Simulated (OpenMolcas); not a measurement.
# Pm²⁺ among point charges: CASSCF levels and susceptibility, part 2 of 2

How does a field of 7 point charges split the states of Pm²⁺, and what χT follows?

OpenMolcas 26.06; ANO-RCC-VDZP, DKH2, active space 5 electrons in 7 orbitals (4f), orbitals: highest spin of each parity. Surroundings: 7 point charges of -0.25 e arranged as a pentagonal bipyramid (D5h), 2.21 Å from the ion. The steps go on from the part before.

### 6 RASSI: spin-orbit coupling between the states

a.inp

```
&RASSI
NrOfJobIphs=3 21 108 40
1 2 3 4 5 6 7 8 9 10 11 12 13 14 15 16 17 18 19 20 21
1 2 3 4 5 6 7 8 9 10 11 12 13 14 15 16 17 18 19 20 21 22 23 24 25 26 27
28 29 30 31 32 33 34 35 36 37 38 39 40 41 42 43 44 45 46 47 48 49 50 51
52 53 54 55 56 57 58 59 60 61 62 63 64 65 66 67 68 69 70 71 72 73 74 75
76 77 78 79 80 81 82 83 84 85 86 87 88 89 90 91 92 93 94 95 96 97 98 99
100 101 102 103 104 105 106 107 108
1 2 3 4 5 6 7 8 9 10 11 12 13 14 15 16 17 18 19 20 21 22 23 24 25 26 27
28 29 30 31 32 33 34 35 36 37 38 39 40
IphNames
JOB001
JOB002
JOB003
EJob
SpinOrbit
DIPRint=1.0
SOCoupling=1000.0
Subsets=2
Property=9
'ANGMOM' 1 'ANGMOM' 2 'ANGMOM' 3 'MLTPL  1' 1 'MLTPL  1' 2 'MLTPL  1' 3
'AMFI' 1 'AMFI' 2 'AMFI' 3
SOProperty=3
'ANGMOM' 1 'ANGMOM' 2 'ANGMOM' 3
```

On the command line:

```
$ OMP_NUM_THREADS=1 MOLCAS_MEM=2252 MOLCAS_PROJECT=a pymolcas a.inp > a.log
```

The program printed:

```text
SPIN-FREE ENERGIES:
  (Shifted by EMIN (a.u.) =     -10012.4701949054)

 SF State       Relative EMIN(au)   Rel lowest level(eV)    D:o, cm**(-1)      L_eff

     1             0.0000000000        0.0000000000              0.0000         5.0
     2             0.0000000000        0.0000000000              0.0000         5.0
     3             0.0001687701        0.0045924697             37.0408         5.0
     4             0.0001687701        0.0045924697             37.0408         5.0
     5             0.0002614783        0.0071151867             57.3879         5.0
     6             0.0002623032        0.0071376344             57.5689         5.0
     7             0.0005622695        0.0153001316            123.4039         5.0
     8             0.0005622695        0.0153001316            123.4039         5.0
     9             0.0009054251        0.0246378717            198.7178         5.0
    10             0.0009054269        0.0246379212            198.7182         5.0
    11             0.0010366391        0.0282083882            227.5160         5.0
    12             0.0276964716        0.7536593870           6078.6729         3.0
    13             0.0276964725        0.7536594110           6078.6731         3.0
    14             0.0277122094        0.7540876347           6082.1270         3.0
    15             0.0277432297        0.7549317387           6088.9351         3.0
    16             0.0277432297        0.7549317387           6088.9351         3.0
    17             0.0280572913        0.7634777917           6157.8637         3.0
    18             0.0280572913        0.7634777917           6157.8637         3.0
    22             0.0905056063        2.4627830117          19863.6846         6.0
    23             0.0905066502        2.4628114171          19863.9137         6.0
    24             0.0905077755        2.4628420377          19864.1607         6.0
    25             0.0905077755        2.4628420377          19864.1607         6.0
    26             0.0906742573        2.4673722369          19900.6992         5.9
    27             0.0906742573        2.4673722369          19900.6992         5.9
    28             0.0909218990        2.4741109114          19955.0503         5.8
    29             0.0909218990        2.4741109114          19955.0503         5.8
    30             0.0909322382        2.4743922554          19957.3195         6.0
    31             0.0909322382        2.4743922554          19957.3195         6.0
    32             0.0911740925        2.4809734475          20010.4003         5.9
    33             0.0911740936        2.4809734756          20010.4006         5.9
    34             0.0912843009        2.4839723690          20034.5883         6.0
    35             0.0918447407        2.4992227139          20157.5906         3.4
    36             0.0918447407        2.4992227139          20157.5906         3.4
    37             0.0919341093        2.5016545579          20177.2048         3.3
    38             0.0919341093        2.5016545579          20177.2048         3.3
    39             0.0919496984        2.5020787597          20180.6262         3.2
    40             0.0919496984        2.5020787597          20180.6262         3.2
    41             0.0919949047        2.5033088846          20190.5478         3.0
    42             0.0920721962        2.5054120936          20207.5113         9.0
    43             0.0920721962        2.5054120936          20207.5113         9.0
Eigenvalues of complex Hamiltonian:
   -----------------------------------
  (Shifted by EMIN (a.u.) =     -10012.4701949054)

 SO State       Relative EMIN(au)   Rel lowest level(eV)    D:o, cm**(-1)     J-value

     1            -0.0156933684        0.0000000000              0.0000         1.2
     2            -0.0156933684        0.0000000000              0.0000         1.2
     3            -0.0155509201        0.0038762141             31.2638         2.1
     4            -0.0155509201        0.0038762141             31.2638         2.1
     5            -0.0151522542        0.0147244665            118.7608         2.5
     6            -0.0151522542        0.0147244665            118.7608         2.5
     7            -0.0119425639        0.1020645884            823.2064         1.4
     8            -0.0119425639        0.1020645884            823.2064         1.4
     9            -0.0116841621        0.1090960598            879.9191         2.6
    10            -0.0116841621        0.1090960598            879.9191         2.6
    11            -0.0115473796        0.1128181012            909.9394         3.5
    12            -0.0115473796        0.1128181012            909.9394         3.5
    13            -0.0115426447        0.1129469455            910.9786         3.2
    14            -0.0115426447        0.1129469455            910.9786         3.2
    15            -0.0074120741        0.2253454980           1817.5340         1.7
    16            -0.0074120741        0.2253454980           1817.5340         1.7
    17            -0.0071791142        0.2316846578           1868.6628         3.1
    18            -0.0071791142        0.2316846578           1868.6628         3.1
    19            -0.0070414350        0.2354311020           1898.8799         3.8
    20            -0.0070414350        0.2354311020           1898.8799         3.8
    21            -0.0070077202        0.2363485271           1906.2794         4.5
    22            -0.0070077202        0.2363485271           1906.2794         4.5
    23            -0.0070020374        0.2365031643           1907.5267         4.3
    24            -0.0070020374        0.2365031643           1907.5267         4.3
    25            -0.0022764299        0.3650934945           2944.6776         1.9
    26            -0.0022764299        0.3650934945           2944.6776         1.9
    27            -0.0021297762        0.3690841465           2976.8644         3.5
    28            -0.0021297762        0.3690841465           2976.8644         3.5
    29            -0.0019873569        0.3729595731           3008.1218         4.4
    30            -0.0019873569        0.3729595731           3008.1218         4.4
    31            -0.0018885518        0.3756481947           3029.8070         5.0
    32            -0.0018885518        0.3756481947           3029.8070         5.0
    33            -0.0018334484        0.3771476361           3041.9008         5.3
    34            -0.0018334484        0.3771476361           3041.9008         5.3
    35            -0.0018094369        0.3778010232           3047.1708         5.5
    36            -0.0018094369        0.3778010232           3047.1708         5.5
    37             0.0033181513        0.5173298040           4172.5463         2.1
    38             0.0033181513        0.5173298040           4172.5463         2.1
    39             0.0033261615        0.5175477739           4174.3043         3.8
    40             0.0033261615        0.5175477739           4174.3043         3.8
    41             0.0034335545        0.5204700871           4197.8744         4.9
Weights of the five most important spin-orbit-free states for each spin-orbit state.

 SO State  Total energy (au)           Spin-free states, spin, and weights
 -------------------------------------------------------------------------------------------------------
    1        -0.015693       5 2.5  0.2643    6 2.5  0.2642    1 2.5  0.1385    2 2.5  0.1385    3 2.5  0.0592
    2        -0.015693       5 2.5  0.2643    6 2.5  0.2642    1 2.5  0.1385    2 2.5  0.1385    3 2.5  0.0592
    3        -0.015551       1 2.5  0.1606    2 2.5  0.1606    3 2.5  0.1565    4 2.5  0.1565    7 2.5  0.1001
    4        -0.015551       2 2.5  0.1606    1 2.5  0.1606    3 2.5  0.1565    4 2.5  0.1565    7 2.5  0.1001
    5        -0.015152      11 2.5  0.1889   10 2.5  0.1778    9 2.5  0.1778    8 2.5  0.1410    7 2.5  0.1410
    6        -0.015152      11 2.5  0.1889   10 2.5  0.1778    9 2.5  0.1778    8 2.5  0.1410    7 2.5  0.1410
    7        -0.011943       5 2.5  0.2063    6 2.5  0.2063    1 2.5  0.1724    2 2.5  0.1724    3 2.5  0.0834
    8        -0.011943       5 2.5  0.2063    6 2.5  0.2063    1 2.5  0.1724    2 2.5  0.1724    3 2.5  0.0834
    9        -0.011684       5 2.5  0.1563    6 2.5  0.1563    8 2.5  0.1214    7 2.5  0.1214    4 2.5  0.1177
   10        -0.011684       5 2.5  0.1563    6 2.5  0.1563    8 2.5  0.1214    7 2.5  0.1214    4 2.5  0.1177
   11        -0.011547       7 2.5  0.1679    8 2.5  0.1679    3 2.5  0.1510    4 2.5  0.1510   10 2.5  0.1230
   12        -0.011547       7 2.5  0.1679    8 2.5  0.1679    3 2.5  0.1510    4 2.5  0.1510   10 2.5  0.1230
```

These steps took 80 s in all on 1 thread of Arm Neoverse V1, shared host.

Spin-free states:

| state | degeneracy | E (cm-1) | free-ion L (%) |
| --- | --- | --- | --- |
| sextet | 2 | 0 | H (100) |
| sextet | 2 | 37 | H (100) |
| sextet | 2 | 57 | H (100) |
| sextet | 2 | 123 | H (100) |
| sextet | 2 | 199 | H (100) |
| sextet | 1 | 228 | H (100) |
| sextet | 2 | 6079 | F (100) |
| sextet | 1 | 6082 | F (100) |
| sextet | 2 | 6089 | F (100) |
| sextet | 2 | 6158 | F (100) |
| quartet | 4 | 19864 | I (100) |
| quartet | 2 | 19901 | I (95) |
| quartet | 2 | 19955 | I (92) |
| quartet | 2 | 19957 | I (100) |
| quartet | 2 | 20010 | I (96) |
| quartet | 1 | 20035 | I (100) |
| quartet | 2 | 20158 | F (92) |
| quartet | 2 | 20177 | F (94) |
| quartet | 2 | 20181 | F (96) |
| quartet | 1 | 20191 | F (100) |
| quartet | 2 | 20208 | M (100) |
| quartet | 2 | 20213 | M (100) |
| quartet | 4 | 20234 | M (100) |
| quartet | 2 | 20259 | M (99) |

With spin-orbit coupling:

| E (cm-1) | Degeneracy | 2S+1 | J | abs mJ (%) | g |
| --- | --- | --- | --- | --- | --- |
| 0.0 | 2 | 6 | 2.50 | 5/2 (100) | 0.00 0.00 1.43 |
| 31.3 | 2 | 6 | 2.51 | 3/2 (100) | 0.00 0.00 0.46 |
| 118.8 | 2 | 6 | 2.50 | 1/2 (100) | 0.01 1.01 1.01 |
| 823.2 | 2 | 6 | 3.50 | 7/2 (100) | 0.00 0.00 5.77 |
| 879.9 | 2 | 6 | 3.50 | 5/2 (100) | 0.00 0.00 3.87 |
| 909.9 | 2 | 6 | 3.50 | 1/2 (100) | 0.97 3.51 3.52 |
| 911.0 | 2 | 6 | 3.50 | 3/2 (100) | 0.00 0.00 2.53 |
| 1818 | 2 | 6 | 4.50 | 9/2 (100) | 0.00 0.00 9.65 |
| 1869 | 2 | 6 | 4.50 | 7/2 (100) | 0.00 0.00 7.34 |
| 1899 | 2 | 6 | 4.50 | 5/2 (100) | 0.00 0.00 5.34 |
| 1906 | 2 | 6 | 4.50 | 1/2 (100) | 1.12 5.48 5.48 |
| 1908 | 2 | 6 | 4.50 | 3/2 (100) | 0.00 0.00 3.29 |
| 2945 | 2 | 6 | 5.50 | 11/2 (100) | 0.00 0.00 13.26 |
| 2977 | 2 | 6 | 5.50 | 9/2 (100) | 0.00 0.00 10.73 |
| 3008 | 2 | 6 | 5.50 | 7/2 (100) | 0.00 0.00 8.38 |
| 3030 | 2 | 6 | 5.50 | 5/2 (100) | 0.00 0.00 6.06 |
| 3042 | 2 | 6 | 5.50 | 3/2 (100) | 0.00 0.00 3.68 |
| 3047 | 2 | 6 | 5.50 | 1/2 (100) | 1.23 7.30 7.30 |
| 4173 | 2 | 6 | 6.50 | 13/2 (100) | 0.00 0.00 16.68 |
| 4174 | 2 | 6 | 6.50 | 11/2 (100) | 0.00 0.00 14.03 |
| 4198 | 2 | 6 | 6.50 | 9/2 (100) | 0.00 0.00 11.51 |
| 4229 | 2 | 6 | 6.50 | 7/2 (100) | 0.00 0.00 9.02 |
| 4258 | 2 | 6 | 6.50 | 5/2 (100) | 0.00 0.00 6.50 |
| 4281 | 2 | 6 | 6.50 | 3/2 (100) | 0.00 0.00 3.93 |

The table of states holds 24 of 92 computed; the rest, higher up, is left out. Principal g values are given for doublets only; a zero marks a field direction without first-order Zeeman splitting.

Powder χT (cm³ K/mol): 0.07 at 2 K, 0.07 at 5 K, 0.08 at 10 K, 0.09 at 20 K, 0.12 at 50 K, 0.18 at 100 K, 0.22 at 150 K, 0.27 at 200 K, 0.33 at 250 K, 0.39 at 300 K.

Stevens parameters of the J = 5/2 multiplet, 119 cm⁻¹ wide (cm⁻¹): B20 = -6.027e+00, B40 = 1.711e-01.

Orbitals of the lowest block (energies include the constant potential of the surroundings):

| shell | space | energy (hartree) | mean occupation | ⟨r²⟩ (bohr²) |
| --- | --- | --- | --- | --- |
| 1s | inactive | -1666.8385 | 2.000 | 0.000698 |
| 2s | inactive | -275.3577 | 2.000 | 0.0115 |
| 2p | inactive | -246.1468 | 6.000 | 0.00920 |
| 3s | inactive | -61.8459 | 2.000 | 0.0769 |
| 3p | inactive | -52.4190 | 6.000 | 0.0769 |
| 3d | inactive | -39.2796 | 10.000 | 0.0653 |
| 4s | inactive | -13.1019 | 2.000 | 0.397 |
| 4p | inactive | -9.8998 | 6.000 | 0.448 |
| 4d | inactive | -5.2145 | 10.000 | 0.554 |
| 4f | RAS2 |  | 5.000 | 1.19 |
| 5s | inactive | -1.9474 | 2.000 | 2.43 |
| 5p | inactive | -1.0865 | 6.000 | 3.28 |

### 7 Summary of results

This closing draws on all 2 parts.

| quantity | value |
| --- | --- |
| method | CASSCF |
| spin-free ground state | sextet, 2-fold in its orbital part |
| first state of the same spin within the active space | sextet at 37 cm⁻¹ |
| lowest level | 2-fold, g = 0.00, 0.00, 1.43 |
| next level | 31.3 cm⁻¹ |
| χT at 300 K | 0.39 cm³ K/mol |
| effective moment at 300 K | 1.76 μB |

What this shows: The spin-free ground state (sextet) comes to 100 % from free-ion H terms and keeps the highest spin of the shell. The quartets, doublets rest on orbitals optimised for another spin in at least one step, which raises them against the optimised states. Not all states of the active space went into the spin-orbit step. High states of lower spin are left out of the spin-orbit mixing, and CASSCF puts spin-flip levels too high. Point charges carry no covalency, so the field is a model and not that of real ligands.
